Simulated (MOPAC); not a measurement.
**PM6-D3H4X run of C9H12 (SMILES Cc1cccc(C)c1C)**

Aim: the adiabatic ionisation energy of C9H12 at PM6-D3H4X, from 2 runs. 

The results are computed with MOPAC 23.2.5.

16 further runs of the same task are left out: 3 that didn't finish, 13 set aside as unsound or not needed.

**Measured values to compare with.**

From CRC Handbook of Chemistry and Physics, for the gas at 298.15 K: heat of formation -2.3 kcal/mol.

How close the calculation comes is told below.

## 1. The molecule

The species is C9H12 (21 atoms), meant as a singlet with charge 0. As SMILES, `Cc1cccc(C)c1C`. All atoms were displaced at random from a relaxed shape. The run starts from this shape.

Some bond lengths: C1–C2 1.500 Å, C2–C3 1.388 Å, C3–C4 1.392 Å, C4–C5 1.384 Å, C5–C6 1.355 Å, C6–C7 1.520 Å, C2–C8 1.377 Å, C6–C8 1.396 Å, C8–C9 1.496 Å, C1–H10 1.096 Å, C1–H11 1.048 Å, C1–H12 1.128 Å, C3–H13 1.070 Å, C4–H14 1.123 Å, C5–H15 1.084 Å, C7–H16 1.064 Å. Some angles: C1–C2–C3 117.6°, C1–C2–C8 122.7°, C3–C2–C8 119.6°, C2–C3–C4 120.2°, C3–C4–C5 119.8°, C4–C5–C6 119.6°, C5–C6–C7 119.0°, C5–C6–C8 121.5°, C7–C6–C8 119.5°, C2–C8–C6 119.2°.

## 2. A structure relaxation at PM6-D3H4X

Input file mol.mop:

```
PM6-D3H4X MULLIK BONDS DISP CYCLES=300 GNORM=0.01 AUX(PRECISION=9) THREADS=1
1,2,3-trimethylbenzene, PM6-D3H4X

C      2.423425    -0.198601    -0.843119
C      0.942289    -0.385631    -0.697089
C      0.334491    -1.346473    -1.492590
C     -1.032282    -1.584451    -1.380996
C     -1.778479    -0.884374    -0.449440
C     -1.172829     0.037849     0.337277
C     -2.005027     0.792456     1.360844
C      0.194328     0.299811     0.234284
C      0.826877     1.343527     1.099156
H      2.641500     0.816899    -1.193693
H      2.821960    -0.912101    -1.499062
H      2.922401    -0.303435     0.162660
H      0.901599    -1.905910    -2.206639
H     -1.519075    -2.354706    -2.037103
H     -2.838335    -1.105192    -0.387498
H     -2.103694     1.825200     1.122682
H     -1.593815     0.683107     2.360177
H     -3.015215     0.368763     1.388467
H      0.130070     2.146264     1.394361
H      1.201078     0.885435     2.052659
H      1.691633     1.790148     0.615412
```

Started as:

```
$ mopac mol.mop
```

mol.out:

```text
MOPAC v23.2.5
PM6-D3H4X CALCULATION RESULTS
[...]
 *  GNORM      - EXIT WHEN GRADIENT NORM DROPS BELOW 0.010
[...]
           Empirical Formula: C9 H12  =    21 atoms
      MOLECULAR POINT GROUP   :   Cs
[...]
 CYCLE:     1 TIME:   0.016 TIME LEFT:  2.00D  GRAD.:   137.862 HEAT:  19.19881
[...]
 CYCLE:    96 TIME:   0.008 TIME LEFT:  2.00D  GRAD.:     0.010 HEAT:  11.71186
[...]
     SCF FIELD WAS ACHIEVED
[...]
                              SUM =         11.71186 KCAL/MOL = FINAL HEAT OF FORMATION
          TOTAL ENERGY            =      -1265.63012 EV
          ELECTRONIC ENERGY       =      -6749.74058 EV
          CORE-CORE REPULSION     =       5484.11046 EV
          COSMO AREA              =        171.09 SQUARE ANGSTROMS
          COSMO VOLUME            =        172.53 CUBIC ANGSTROMS
          GRADIENT NORM           =          0.01016          =       0.00222 PER ATOM
          IONIZATION POTENTIAL    =          8.954270 EV
          HOMO LUMO ENERGIES (EV) =         -8.954  0.666
          NO. OF FILLED LEVELS    =         24
          MOLECULAR WEIGHT        =        120.1938         POINT GROUP:  Cs
[...]
                             CARTESIAN COORDINATES
   1    C        2.437687187    -0.202049499    -0.829067647
   2    C        0.958213182    -0.408598828    -0.689682688
   3    C        0.332327091    -1.355317488    -1.515121383
   4    C       -1.038124275    -1.590938988    -1.408097006
   5    C       -1.793679969    -0.891361943    -0.467531450
   6    C       -1.187000125     0.059504436     0.367770479
   7    C       -2.037018997     0.773827013     1.376838726
   8    C        0.195460932     0.323011226     0.247574676
   9    C        0.850689908     1.354676293     1.118183752
  10    H        2.633677411     0.789111116    -1.302054261
  11    H        2.895608422    -0.991624054    -1.467863249
  12    H        2.926693025    -0.240643261     0.172115222
  13    H        0.915844592    -1.911489408    -2.245226158
[...]
              NET ATOMIC CHARGES AND DIPOLE CONTRIBUTIONS
  ATOM NO.   TYPE          CHARGE      No. of ELECS.   s-Pop       p-Pop
    1          C          -0.487711        4.4877     1.09038     3.39733
    2          C           0.082267        3.9177     1.09000     2.82773
    3          C          -0.234428        4.2344     1.10691     3.12752
    4          C          -0.103919        4.1039     1.10162     3.00230
    5          C          -0.234358        4.2344     1.10694     3.12742
    6          C           0.082287        3.9177     1.09001     2.82770
    7          C          -0.487750        4.4877     1.09039     3.39736
    8          C          -0.048677        4.0487     1.09389     2.95479
    9          C          -0.460940        4.4609     1.08655     3.37439
   10          H           0.164839        0.8352     0.83516
   11          H           0.160097        0.8399     0.83990
   12          H           0.164827        0.8352     0.83517
[...]
 DIPOLE           X         Y         Z       TOTAL
 POINT-CHG.     0.462     0.692     0.629     1.043
 HYBRID         0.045     0.077     0.058     0.106
 SUM            0.508     0.769     0.687     1.149
[...]
 * JOB ENDED NORMALLY *
[...]
```

Wall time 0.67 s (1 thread of Arm Neoverse N1, shared host).

Steps, from the record of the run:

```tsv
step	energy from the first frame kept (eV)	largest force (eV/Å)
0	0.0000	2.8834
4	-0.3004	0.6653
8	-0.3195	0.2319
12	-0.3217	0.1769
16	-0.3231	0.0470
20	-0.3234	0.0165
24	-0.3237	0.0222
28	-0.3240	0.0165
32	-0.3242	0.0195
36	-0.3245	0.0130
40	-0.3245	0.0049
44	-0.3246	0.0038
48	-0.3246	0.0050
52	-0.3246	0.0035
56	-0.3246	0.0027
60	-0.3246	0.0025
64	-0.3247	0.0044
68	-0.3247	0.0007
72	-0.3247	0.0006
76	-0.3247	0.0016
80	-0.3247	0.0008
84	-0.3247	0.0004
88	-0.3247	0.0002
92	-0.3247	0.0002
95	-0.3247	0.0002
```

After the run. Some bond lengths: C1–C2 1.500 Å, C2–C3 1.403 Å, C3–C4 1.395 Å, C4–C5 1.395 Å, C5–C6 1.404 Å, C6–C7 1.500 Å, C2–C8 1.413 Å, C6–C8 1.412 Å, C8–C9 1.501 Å, C1–H10 1.116 Å, C1–H11 1.114 Å, C1–H12 1.115 Å, C3–H13 1.088 Å, C4–H14 1.089 Å, C5–H15 1.088 Å, C7–H16 1.116 Å. Some angles: C1–C2–C3 118.6°, C1–C2–C8 121.5°, C3–C2–C8 119.9°, C2–C3–C4 120.5°, C3–C4–C5 120.0°, C4–C5–C6 120.5°, C5–C6–C7 118.6°, C5–C6–C8 119.9°, C7–C6–C8 121.5°, C2–C8–C6 119.2°.

## 3. The doublet cation: a structure relaxation at PM6-D3H4X

Input file calc.mop:

```
PM6-D3H4X UHF CYCLES=300 GNORM=0.05 DISP DOUBLET CHARGE=1 AUX(PRECISION=6) THREADS=1
C9H12, PM6-D3H4X

C 2.437687 1 -0.202049 1 -0.829068 1
C 0.958213 1 -0.408599 1 -0.689683 1
C 0.332327 1 -1.355317 1 -1.515121 1
C -1.038124 1 -1.590939 1 -1.408097 1
C -1.793680 1 -0.891362 1 -0.467531 1
C -1.187000 1 0.059504 1 0.367770 1
C -2.037019 1 0.773827 1 1.376839 1
C 0.195461 1 0.323011 1 0.247575 1
C 0.850690 1 1.354676 1 1.118184 1
H 2.633677 1 0.789111 1 -1.302054 1
H 2.895608 1 -0.991624 1 -1.467863 1
H 2.926693 1 -0.240643 1 0.172115 1
H 0.915845 1 -1.911489 1 -2.245226 1
H -1.516986 1 -2.323597 1 -2.055458 1
H -2.860255 1 -1.087227 1 -0.384376 1
H -2.168279 1 1.837933 1 1.068722 1
H -1.555423 1 0.733042 1 2.381557 1
H -3.044805 1 0.305855 1 1.457528 1
H 0.137197 1 2.166465 1 1.386169 1
H 1.214239 1 0.864930 1 2.052227 1
H 1.711747 1 1.830936 1 0.596749 1
```

Started as:

```
$ mopac calc.mop
```

calc.out:

```text
MOPAC v23.2.5
PM6-D3H4X CALCULATION RESULTS
[...]
 *  GNORM      - EXIT WHEN GRADIENT NORM DROPS BELOW 0.050
[...]
           Empirical Formula: C9 H12  =    21 atoms
      MOLECULAR POINT GROUP   :   Cs
[...]
 CYCLE:     1 TIME:   0.023 TIME LEFT:  2.00D  GRAD.:   132.402 HEAT:  207.7208
[...]
 CYCLE:   194 TIME:   0.008 TIME LEFT:  2.00D  GRAD.:     0.037 HEAT:  201.0494
[...]
     SCF FIELD WAS ACHIEVED
[...]
                              SUM =        201.04942 KCAL/MOL = FINAL HEAT OF FORMATION
          TOTAL ENERGY            =      -1257.40520 EV
          ELECTRONIC ENERGY       =      -6714.52995 EV
          CORE-CORE REPULSION     =       5457.12475 EV
          COSMO AREA              =        172.04 SQUARE ANGSTROMS
          COSMO VOLUME            =        173.69 CUBIC ANGSTROMS
          GRADIENT NORM           =          0.03656          =       0.00798 PER ATOM
          IONIZATION POTENTIAL    =         14.334444 EV
          ALPHA SOMO LUMO (EV)    =        -14.334 -5.663
          BETA  SOMO LUMO (EV)    =        -14.548 -7.410
          NO. OF ALPHA ELECTRONS  =         24
          NO. OF BETA  ELECTRONS  =         23
          MOLECULAR WEIGHT        =        120.1938         POINT GROUP:  Cs
[...]
                             CARTESIAN COORDINATES
   1    C        2.469555983    -0.301858661    -0.737520494
   2    C        0.997035605    -0.449324374    -0.695281428
   3    C        0.344541190    -1.316769261    -1.549969125
   4    C       -1.053091761    -1.507444123    -1.474296636
   5    C       -1.814581469    -0.845214054    -0.486638433
   6    C       -1.226541726     0.036125850     0.400604296
   7    C       -2.017343316     0.677052745     1.475368803
   8    C        0.200097464     0.344692768     0.246810487
   9    C        0.807863755     1.447810046     0.990580322
  10    H        2.753672265     0.606523765    -1.337563792
  11    H        2.960232744    -1.184496693    -1.229537053
  12    H        2.914916987    -0.205231232     0.285306321
  13    H        0.912188772    -1.884622407    -2.302121711
[...]
              NET ATOMIC CHARGES AND DIPOLE CONTRIBUTIONS
  ATOM NO.   TYPE          CHARGE      No. of ELECS.   s-Pop       p-Pop
    1          C          -0.528271        4.5283     1.09483     3.43344
    2          C           0.183482        3.8165     1.11427     2.70225
    3          C          -0.295049        4.2950     1.12135     3.17370
    4          C           0.147050        3.8530     1.13777     2.71518
    5          C          -0.296804        4.2968     1.12121     3.17559
    6          C           0.185852        3.8141     1.11459     2.69956
    7          C          -0.528852        4.5289     1.09491     3.43394
    8          C           0.162037        3.8380     1.15293     2.68503
    9          C          -0.538941        4.5389     1.09568     3.44326
   10          H           0.211619        0.7884     0.78838
   11          H           0.208197        0.7918     0.79180
   12          H           0.200728        0.7993     0.79927
[...]
 DIPOLE           X         Y         Z       TOTAL
 POINT-CHG.     0.259     0.451     0.333     0.618
 HYBRID         0.023     0.064     0.020     0.071
 SUM            0.282     0.515     0.353     0.685
[...]
                    (S**2)  =    0.796243
[...]
 * JOB ENDED NORMALLY *
[...]
```

Run time: 2.8 s. Hardware: 1 thread of Arm Neoverse N1, shared host.

Step by step:

```tsv
step	energy from the first frame kept (eV)	largest force (eV/Å)
0	0.0000	3.0380
8	-0.1982	0.0779
16	-0.1993	0.0517
24	-0.1999	0.0096
32	-0.2012	0.0277
40	-0.2062	0.0209
48	-0.2187	0.2705
56	-0.2689	0.1695
64	-0.2757	0.3743
72	-0.2813	0.1374
80	-0.2851	0.1487
88	-0.2867	0.1033
96	-0.2888	0.0196
104	-0.2890	0.0441
112	-0.2891	0.0047
120	-0.2891	0.0096
128	-0.2892	0.0026
136	-0.2892	0.0011
144	-0.2893	0.0021
152	-0.2893	0.0018
160	-0.2893	0.0244
168	-0.2893	0.0194
176	-0.2893	0.0029
184	-0.2893	0.0022
192	-0.2893	0.0013
193	-0.2893	0.0006
```

After the run. Some bond lengths: C1–C2 1.480 Å, C2–C3 1.382 Å, C3–C4 1.413 Å, C4–C5 1.412 Å, C5–C6 1.382 Å, C6–C7 1.480 Å, C2–C8 1.467 Å, C6–C8 1.468 Å, C8–C9 1.463 Å, C1–H10 1.125 Å, C1–H11 1.123 Å, C1–H12 1.120 Å, C3–H13 1.100 Å, C4–H14 1.100 Å, C5–H15 1.100 Å, C7–H16 1.125 Å. Some angles: C1–C2–C3 121.0°, C1–C2–C8 120.3°, C3–C2–C8 118.7°, C2–C3–C4 121.3°, C3–C4–C5 120.5°, C4–C5–C6 121.2°, C5–C6–C7 121.0°, C5–C6–C8 118.7°, C7–C6–C8 120.3°, C2–C8–C6 118.8°.

## 4. What came out

Level: PM6-D3H4X.

| quantity | value |
| --- | --- |
| run 1, PM6-D3H4X: total energy at the end | -46.51105 Eh |
| run 1, PM6-D3H4X: dipole moment | 1.15 D |
| run 1, PM6-D3H4X: HOMO energy | -8.95 eV |
| run 1, PM6-D3H4X: LUMO energy | 0.67 eV |
| run 1, PM6-D3H4X: HOMO–LUMO gap | 9.62 eV |
| run 1, PM6-D3H4X: dispersion energy | -11.57 kJ/mol |
| run 1, PM6-D3H4X: heat of formation | 11.7 kcal/mol |
| doublet cation: total energy at the end | -46.20879 Eh |
| doublet cation: HOMO energy (over α and β) | -14.33 eV |
| doublet cation: LUMO energy (over α and β) | -7.41 eV |
| doublet cation: dispersion energy | -11.59 kJ/mol |
| doublet cation: heat of formation | 201.0 kcal/mol |
| doublet cation: ⟨S²⟩ | 0.796 |
| adiabatic ionisation energy (to the doublet cation, no zero-point term) | 8.210 eV |

**Reading.** The adiabatic ionisation energy (to the doublet cation, no zero-point term) is 8.21 eV (792 kJ/mol). The optimisation (run 1, PM6-D3H4X) took 95 steps and changed the energy by -0.325 eV. Mulliken charges (run 1, PM6-D3H4X) run from -0.62 on C7 to +0.21 on H17. The measured heat of formation at 298 K is -2.3 kcal/mol (CRC Handbook of Chemistry and Physics); the method is off by +14.0 kcal/mol. The optimisation (doublet cation) took 193 steps and changed the energy by -0.289 eV.
